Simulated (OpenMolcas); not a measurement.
# Au⁶⁺: CASSCF and CASPT2 terms and fine-structure levels, part 2 of 3

Which level of Au⁶⁺ lies lowest, and where do the others fall? The reference wave functions come first, then spin-orbit coupling, then second-order correlation under several settings.

OpenMolcas 26.06; ANO-RCC-VTZP, DKH2, active space 5 electrons in 5 orbitals (5d), orbitals: ground spin, each parity. The steps go on from the part before.

## (7) CASPT2: IPEA 0.15, real shift 0.25 (closed shells correlated: 5s 5p)

Input file a.inp:

```
>>> COPY JOB001 $Project.JobIph
&CASPT2
Multistate=1 1
Frozen=14 16
IPEA=0.15
Shift=0.25
MaxIter=60
WThr=0.0 0.3 0.05
PrWF=0.5
NoMix
>>> COPY JOB002 $Project.JobIph
&CASPT2
Multistate=24 1 2 3 4 5 6 7 8 9 10 11 12 13 14 15 16 17 18 19 20 21 22
23 24
NoMult
Frozen=14 16
IPEA=0.15
Shift=0.25
MaxIter=60
WThr=0.0 0.3 0.05
PrWF=0.5
NoMix
>>> COPY JOB003 $Project.JobIph
&CASPT2
Multistate=58 1 2 3 4 5 6 7 8 9 10 11 12 13 14 15 16 17 18 19 20 21 22
23 24 25 26 27 28 29 30 31 32 33 34 35 36 37 38 39 40 41 42 43 44 45 46
47 48 49 50 51 52 53 54 55 56 57 58
NoMult
Frozen=14 16
IPEA=0.15
Shift=0.25
MaxIter=60
WThr=0.0 0.3 0.05
PrWF=0.5
NoMix
```

The log of the run:

```text
Orbital specifications:
      -----------------------

      Symmetry species                           1   2
                                                ag  au
      Frozen orbitals                           14  16
      Inactive orbitals                          1   3
      Active orbitals                            5   0
      Secondary orbitals                        22  23
      Deleted orbitals                           0   0
      Number of basis functions                 42  42
Type of calculation                        SS-CASPT2
      Fock operator                              state-specific
      IPEA shift                                 0.15
      Real shift                                 0.25
      Imaginary shift                            0.00
      The input orbitals will be transformed to quasi-canonical
Reference energy:      -18984.9475378042
      E2 (Non-variational):      -0.2583045243
      Shift correction:          -0.0089976547
      E2 (Variational):          -0.2673021790
      Total energy:          -18985.2148399832
      Residual norm:              0.0000007906
      Reference weight:           0.96526
      Contributions to the CASPT2 correlation energy
      Active & Virtual Only:         -0.0495646862
      One Inactive Excited:          -0.1393180543
      Two Inactive Excited:          -0.0694217838
::    CASPT2 Root  1     Total energy: -18985.21483998
Orbital specifications:
      -----------------------

      Symmetry species                           1   2
                                                ag  au
      Frozen orbitals                           14  16
      Inactive orbitals                          1   3
      Active orbitals                            5   0
      Secondary orbitals                        22  23
      Deleted orbitals                           0   0
      Number of basis functions                 42  42
Type of calculation                        SS-CASPT2
      Fock operator                              state-specific
      IPEA shift                                 0.15
      Real shift                                 0.25
      Imaginary shift                            0.00
      The input orbitals will be transformed to quasi-canonical
Reference energy:      -18984.8015281854
      E2 (Non-variational):      -0.2721959325
      Shift correction:          -0.0098008992
      E2 (Variational):          -0.2819968317
      Total energy:          -18985.0835250171
      Residual norm:              0.0000008387
      Reference weight:           0.96228
      Contributions to the CASPT2 correlation energy
      Active & Virtual Only:         -0.0579278242
      One Inactive Excited:          -0.1458179020
      Two Inactive Excited:          -0.0684502063
Reference energy:      -18984.8015281854
      E2 (Non-variational):      -0.2722956965
      Shift correction:          -0.0098080890
      E2 (Variational):          -0.2821037855
      Total energy:          -18985.0836319709
      Residual norm:              0.0000008596
      Reference weight:           0.96225
      Contributions to the CASPT2 correlation energy
      Active & Virtual Only:         -0.0579617943
      One Inactive Excited:          -0.1458619029
      Two Inactive Excited:          -0.0684719993
::    CASPT2 Root  1     Total energy: -18985.08352502
::    CASPT2 Root  2     Total energy: -18985.08363197
::    CASPT2 Root  3     Total energy: -18985.08368898
::    CASPT2 Root  4     Total energy: -18985.08363185
::    CASPT2 Root  5     Total energy: -18985.08352409
::    CASPT2 Root  6     Total energy: -18985.08361728
::    CASPT2 Root  7     Total energy: -18985.08361461
::    CASPT2 Root  8     Total energy: -18985.08359975
::    CASPT2 Root  9     Total energy: -18985.08360898
::    CASPT2 Root 10     Total energy: -18985.06171439
::    CASPT2 Root 11     Total energy: -18985.06172371
::    CASPT2 Root 12     Total energy: -18985.06172935
::    CASPT2 Root 13     Total energy: -18985.05923938
::    CASPT2 Root 14     Total energy: -18985.05923099
::    CASPT2 Root 15     Total energy: -18985.05923213
::    CASPT2 Root 16     Total energy: -18985.05921664
::    CASPT2 Root 17     Total energy: -18985.05913833
::    CASPT2 Root 18     Total energy: -18984.99955110
::    CASPT2 Root 19     Total energy: -18984.99927615
::    CASPT2 Root 20     Total energy: -18984.99931202
::    CASPT2 Root 21     Total energy: -18984.99933542
::    CASPT2 Root 22     Total energy: -18984.99967435
::    CASPT2 Root 23     Total energy: -18984.99983845
::    CASPT2 Root 24     Total energy: -18984.99941017
Orbital specifications:
      -----------------------

      Symmetry species                           1   2
                                                ag  au
      Frozen orbitals                           14  16
      Inactive orbitals                          1   3
      Active orbitals                            5   0
      Secondary orbitals                        22  23
      Deleted orbitals                           0   0
      Number of basis functions                 42  42
Type of calculation                        SS-CASPT2
      Fock operator                              state-specific
      IPEA shift                                 0.15
      Real shift                                 0.25
      Imaginary shift                            0.00
      The input orbitals will be transformed to quasi-canonical
Reference energy:      -18984.7375124977
      E2 (Non-variational):      -0.2742984704
      Shift correction:          -0.0098348750
      E2 (Variational):          -0.2841333453
      Total energy:          -18985.0216458430
      Residual norm:              0.0000007821
      Reference weight:           0.96215
      Contributions to the CASPT2 correlation energy
      Active & Virtual Only:         -0.0565966307
      One Inactive Excited:          -0.1536906039
      Two Inactive Excited:          -0.0640112358
Reference energy:      -18984.7375124977
      E2 (Non-variational):      -0.2742112377
      Shift correction:          -0.0098258936
      E2 (Variational):          -0.2840371313
      Total energy:          -18985.0215496290
      Residual norm:              0.0000007833
      Reference weight:           0.96218
      Contributions to the CASPT2 correlation energy
      Active & Virtual Only:         -0.0565439490
      One Inactive Excited:          -0.1536727837
      Two Inactive Excited:          -0.0639945050
::    CASPT2 Root  1     Total energy: -18985.02164584
::    CASPT2 Root  2     Total energy: -18985.02154963
::    CASPT2 Root  3     Total energy: -18985.02163962
::    CASPT2 Root  4     Total energy: -18985.02156638
::    CASPT2 Root  5     Total energy: -18985.02168653
::    CASPT2 Root  6     Total energy: -18985.02155949
::    CASPT2 Root  7     Total energy: -18985.02166691
::    CASPT2 Root  8     Total energy: -18985.02197347
::    CASPT2 Root  9     Total energy: -18985.02168600
::    CASPT2 Root 10     Total energy: -18985.02157228
::    CASPT2 Root 11     Total energy: -18985.02159449
::    CASPT2 Root 12     Total energy: -18985.02169757
::    CASPT2 Root 13     Total energy: -18985.02140809
::    CASPT2 Root 14     Total energy: -18985.00209117
::    CASPT2 Root 15     Total energy: -18985.00215346
::    CASPT2 Root 16     Total energy: -18985.00206362
::    CASPT2 Root 17     Total energy: -18985.00213256
::    CASPT2 Root 18     Total energy: -18985.00212695
::    CASPT2 Root 19     Total energy: -18984.99440690
::    CASPT2 Root 20     Total energy: -18984.99496081
::    CASPT2 Root 21     Total energy: -18984.99458951
::    CASPT2 Root 22     Total energy: -18984.99455942
::    CASPT2 Root 23     Total energy: -18984.99445175
::    CASPT2 Root 24     Total energy: -18984.99511013
::    CASPT2 Root 25     Total energy: -18984.99467765
::    CASPT2 Root 26     Total energy: -18984.97828006
::    CASPT2 Root 27     Total energy: -18984.97822176
::    CASPT2 Root 28     Total energy: -18984.97818357
::    CASPT2 Root 29     Total energy: -18984.97821450
::    CASPT2 Root 30     Total energy: -18984.97820777
```

Time for this run: 15 s (1 thread of Arm Neoverse V1, shared host).

SS-CASPT2: lowest energy less the reference's lowest, -0.2673 hartree; reference weights 0.957 to 0.965.

The roots that group into whole terms:

```tsv
configuration	term	E (cm⁻¹)	spread (cm-1)
5d⁵	⁶S	0.0	0
5d⁵	⁴G	28800	36
5d⁵	⁴P	33610	3
5d⁵	⁴D	34160	22
5d⁵	²I	42400	124
5d⁵	²D(1)	46690	20
5d⁵	⁴F	47260	123
5d⁵	²F(1)	48320	154
5d⁵	²G	50930	63
5d⁵	²H	51940	51
5d⁵	²F(2)	54010	99
5d⁵	²S	58740	0
```

Fine-structure levels, from the RASSI matrix with the averaged CASPT2 term energies on its diagonal:

```
Configuration   Term     J  E (cm⁻¹)      g  Leading %
          5d⁵     ⁶S   5/2       0.0  1.880         75
          5d⁵     ⁴G   5/2     19240  1.062         27
          5d⁵     ⁴G   7/2     27820  1.125         53
          5d⁵     ⁴D   3/2     28580  1.336         46
          5d⁵     ⁴G  11/2     29880  1.202         69
          5d⁵     ⁴G   5/2     31060  1.092         38
          5d⁵     ⁴G   9/2     32160  1.170         75
          5d⁵     ⁴P   1/2     34270  1.831         63
          5d⁵     ⁴D   7/2     39250  1.258         55
          5d⁵  ²D(1)   5/2     40620  1.251         29
          5d⁵     ²I  11/2     45460  1.020         67
          5d⁵     ⁴D   1/2     45550  0.759         70
          5d⁵     ⁴F   7/2     46290  1.146         27
          5d⁵     ⁴D   3/2     47150  1.246         40
          5d⁵     ²G   9/2     48330  1.163         47
          5d⁵     ⁴F   3/2     49320  0.797         51
          5d⁵     ²I  13/2     50590  1.077        100
          5d⁵  ²F(2)   5/2     51760  1.013         33
          5d⁵     ²H   9/2     57980  1.101         53
          5d⁵     ⁴F   5/2     59020  1.078         40
          5d⁵     ²G   7/2     59420  1.004         59
          5d⁵  ²F(2)   5/2     62950  1.104         40
          5d⁵  ²D(1)   3/2     65920  0.711         43
```

## (8) CASPT2: IPEA 0.6, sigma1 regulariser 0.25 (closed shells correlated: 4f 5s 5p)

a.inp, as its differences from that of step 7:

```diff
@@ -3,5 +3,5 @@
 Multistate=1 1
-Frozen=14 16
-IPEA=0.15
-Shift=0.25
+Frozen=14 9
+IPEA=0.6
+Sig1=0.25
 MaxIter=60
@@ -14,6 +14,5 @@
 23 24
-NoMult
-Frozen=14 16
-IPEA=0.15
-Shift=0.25
+Frozen=14 9
+IPEA=0.6
+Sig1=0.25
 MaxIter=60
@@ -27,6 +26,5 @@
 47 48 49 50 51 52 53 54 55 56 57 58
-NoMult
-Frozen=14 16
-IPEA=0.15
-Shift=0.25
+Frozen=14 9
+IPEA=0.6
+Sig1=0.25
 MaxIter=60
```

The log of the run:

```text
Orbital specifications:
      -----------------------

      Symmetry species                           1   2
                                                ag  au
      Frozen orbitals                           14   9
      Inactive orbitals                          1  10
      Active orbitals                            5   0
      Secondary orbitals                        22  23
      Deleted orbitals                           0   0
      Number of basis functions                 42  42
Type of calculation                        SS-CASPT2
      Fock operator                              state-specific
      IPEA shift                                 0.60
      Real shift                                 0.00
      Imaginary shift                            0.00
      Sigma^1 regularizer                        0.25
      The input orbitals will be transformed to quasi-canonical
Reference energy:      -18984.9475378042
      E2 (Non-variational):      -0.3859272308
      Shift correction:           0.0000000626
      E2 (Variational):          -0.3859271682
      Total energy:          -18985.3334649725
      Residual norm:              0.0000009014
      Reference weight:           0.95683
      Contributions to the CASPT2 correlation energy
      Active & Virtual Only:         -0.0479044815
      One Inactive Excited:          -0.1681122287
      Two Inactive Excited:          -0.1699105206
::    CASPT2 Root  1     Total energy: -18985.33346497
Orbital specifications:
      -----------------------

      Symmetry species                           1   2
                                                ag  au
      Frozen orbitals                           14   9
      Inactive orbitals                          1  10
      Active orbitals                            5   0
      Secondary orbitals                        22  23
      Deleted orbitals                           0   0
      Number of basis functions                 42  42
Type of calculation                        MS-CASPT2
      Fock operator                              state-specific
      IPEA shift                                 0.60
      Real shift                                 0.00
      Imaginary shift                            0.00
      Sigma^1 regularizer                        0.25
      The input orbitals will be transformed to quasi-canonical
Reference energy:      -18984.8015281854
      E2 (Non-variational):      -0.3995733978
      Shift correction:          -0.0000022991
      E2 (Variational):          -0.3995756968
      Total energy:          -18985.2011038823
      Residual norm:              0.0000009619
      Reference weight:           0.95379
      Contributions to the CASPT2 correlation energy
      Active & Virtual Only:         -0.0564583250
      One Inactive Excited:          -0.1729382107
      Two Inactive Excited:          -0.1701768621
Reference energy:      -18984.8015281854
      E2 (Non-variational):      -0.3998793692
      Shift correction:          -0.0000025670
      E2 (Variational):          -0.3998819362
      Total energy:          -18985.2014101216
      Residual norm:              0.0000009934
      Reference weight:           0.95372
      Contributions to the CASPT2 correlation energy
      Active & Virtual Only:         -0.0565233949
      One Inactive Excited:          -0.1731246010
      Two Inactive Excited:          -0.1702313733
::    CASPT2 Root  1     Total energy: -18985.20110388
::    CASPT2 Root  2     Total energy: -18985.20141012
::    CASPT2 Root  3     Total energy: -18985.20166744
::    CASPT2 Root  4     Total energy: -18985.20146364
::    CASPT2 Root  5     Total energy: -18985.20111505
::    CASPT2 Root  6     Total energy: -18985.20136381
::    CASPT2 Root  7     Total energy: -18985.20130620
::    CASPT2 Root  8     Total energy: -18985.20141604
::    CASPT2 Root  9     Total energy: -18985.20132059
::    CASPT2 Root 10     Total energy: -18985.17875695
::    CASPT2 Root 11     Total energy: -18985.17878737
::    CASPT2 Root 12     Total energy: -18985.17885997
::    CASPT2 Root 13     Total energy: -18985.17648511
::    CASPT2 Root 14     Total energy: -18985.17657102
::    CASPT2 Root 15     Total energy: -18985.17655570
::    CASPT2 Root 16     Total energy: -18985.17649892
::    CASPT2 Root 17     Total energy: -18985.17619303
::    CASPT2 Root 18     Total energy: -18985.11725476
::    CASPT2 Root 19     Total energy: -18985.11610572
::    CASPT2 Root 20     Total energy: -18985.11615397
::    CASPT2 Root 21     Total energy: -18985.11625952
::    CASPT2 Root 22     Total energy: -18985.11735832
::    CASPT2 Root 23     Total energy: -18985.11791409
::    CASPT2 Root 24     Total energy: -18985.11657102
::    MS-CASPT2 Root  1     Total energy: -18985.20204829
::    MS-CASPT2 Root  2     Total energy: -18985.20196364
::    MS-CASPT2 Root  3     Total energy: -18985.20171718
::    MS-CASPT2 Root  4     Total energy: -18985.20164063
::    MS-CASPT2 Root  5     Total energy: -18985.20142683
::    MS-CASPT2 Root  6     Total energy: -18985.20120870
Orbital specifications:
      -----------------------

      Symmetry species                           1   2
                                                ag  au
      Frozen orbitals                           14   9
      Inactive orbitals                          1  10
      Active orbitals                            5   0
      Secondary orbitals                        22  23
      Deleted orbitals                           0   0
      Number of basis functions                 42  42
Type of calculation                        MS-CASPT2
      Fock operator                              state-specific
      IPEA shift                                 0.60
      Real shift                                 0.00
      Imaginary shift                            0.00
      Sigma^1 regularizer                        0.25
      The input orbitals will be transformed to quasi-canonical
Reference energy:      -18984.7375124977
      E2 (Non-variational):      -0.4005092356
      Shift correction:          -0.0000001277
      E2 (Variational):          -0.4005093634
      Total energy:          -18985.1380218610
      Residual norm:              0.0000009019
      Reference weight:           0.95389
      Contributions to the CASPT2 correlation energy
      Active & Virtual Only:         -0.0542576614
      One Inactive Excited:          -0.1798261325
      Two Inactive Excited:          -0.1664254417
Reference energy:      -18984.7375124977
      E2 (Non-variational):      -0.4002524264
      Shift correction:          -0.0000000725
      E2 (Variational):          -0.4002524989
      Total energy:          -18985.1377649965
      Residual norm:              0.0000008974
      Reference weight:           0.95396
      Contributions to the CASPT2 correlation energy
      Active & Virtual Only:         -0.0540974607
      One Inactive Excited:          -0.1798057867
      Two Inactive Excited:          -0.1663491789
::    CASPT2 Root  1     Total energy: -18985.13802186
::    CASPT2 Root  2     Total energy: -18985.13776500
::    CASPT2 Root  3     Total energy: -18985.13812112
::    CASPT2 Root  4     Total energy: -18985.13780893
::    CASPT2 Root  5     Total energy: -18985.13827604
::    CASPT2 Root  6     Total energy: -18985.13793908
::    CASPT2 Root  7     Total energy: -18985.13848685
::    CASPT2 Root  8     Total energy: -18985.13942290
::    CASPT2 Root  9     Total energy: -18985.13826030
::    CASPT2 Root 10     Total energy: -18985.13783951
::    CASPT2 Root 11     Total energy: -18985.13792521
::    CASPT2 Root 12     Total energy: -18985.13829444
::    CASPT2 Root 13     Total energy: -18985.13705940
::    CASPT2 Root 14     Total energy: -18985.11685087
::    CASPT2 Root 15     Total energy: -18985.11693537
::    CASPT2 Root 16     Total energy: -18985.11679108
::    CASPT2 Root 17     Total energy: -18985.11695647
::    CASPT2 Root 18     Total energy: -18985.11681297
::    CASPT2 Root 19     Total energy: -18985.10931493
::    CASPT2 Root 20     Total energy: -18985.11056499
::    CASPT2 Root 21     Total energy: -18985.10973786
::    CASPT2 Root 22     Total energy: -18985.10970539
::    CASPT2 Root 23     Total energy: -18985.10941501
::    CASPT2 Root 24     Total energy: -18985.11081583
::    CASPT2 Root 25     Total energy: -18985.10992306
::    CASPT2 Root 26     Total energy: -18985.09380446
::    CASPT2 Root 27     Total energy: -18985.09356400
::    CASPT2 Root 28     Total energy: -18985.09354929
::    CASPT2 Root 29     Total energy: -18985.09347616
::    CASPT2 Root 30     Total energy: -18985.09358430
```

This run took 35 s in all on 1 thread of Arm Neoverse V1, shared host.

SS-CASPT2: lowest energy less the reference's lowest, -0.3859 hartree; reference weights 0.949 to 0.957. These are the single-state energies of the run (the lines without MS-).

The roots that group into whole terms:

```tsv
configuration	term	E (cm⁻¹)	spread (cm-1)
5d⁵	⁶S	0.0	0
5d⁵	⁴G	29000	124
5d⁵	⁴P	33940	23
5d⁵	⁴D	34460	83
5d⁵	²I	42880	519
5d⁵	²D(1)	47540	36
5d⁵	⁴F	47550	397
5d⁵	²F(1)	49060	329
5d⁵	²G	51820	211
5d⁵	²H	52660	160
5d⁵	²F(2)	54940	307
5d⁵	²S	60170	0
```

Levels with spin-orbit coupling, from the RASSI matrix with the averaged CASPT2 term energies on its diagonal:

```
Configuration   Term     J  E (cm⁻¹)      g  Leading %
          5d⁵     ⁶S   5/2       0.0  1.883         76
          5d⁵     ⁴G   5/2     19580  1.058         27
          5d⁵     ⁴G   7/2     28040  1.124         54
          5d⁵     ⁴D   3/2     28850  1.337         46
          5d⁵     ⁴G  11/2     30110  1.204         70
          5d⁵     ⁴G   5/2     31270  1.090         38
          5d⁵     ⁴G   9/2     32340  1.170         76
          5d⁵     ⁴P   1/2     34580  1.816         63
          5d⁵     ⁴D   7/2     39440  1.260         56
          5d⁵  ²D(1)   5/2     41050  1.256         29
          5d⁵     ²I  11/2     45800  1.017         68
          5d⁵     ⁴D   1/2     45840  0.778         69
          5d⁵     ⁴F   7/2     46820  1.147         28
          5d⁵     ⁴D   3/2     47530  1.278         40
          5d⁵     ²G   9/2     48810  1.167         46
          5d⁵     ⁴F   3/2     49680  0.761         52
          5d⁵     ²I  13/2     50960  1.077        100
          5d⁵  ²F(2)   5/2     52220  1.016         32
          5d⁵     ²H   9/2     58420  1.098         54
          5d⁵     ⁴F   5/2     59390  1.081         39
          5d⁵     ²G   7/2     60170  1.005         59
          5d⁵  ²F(2)   5/2     63540  1.095         42
```

[end of part 2 of 3]
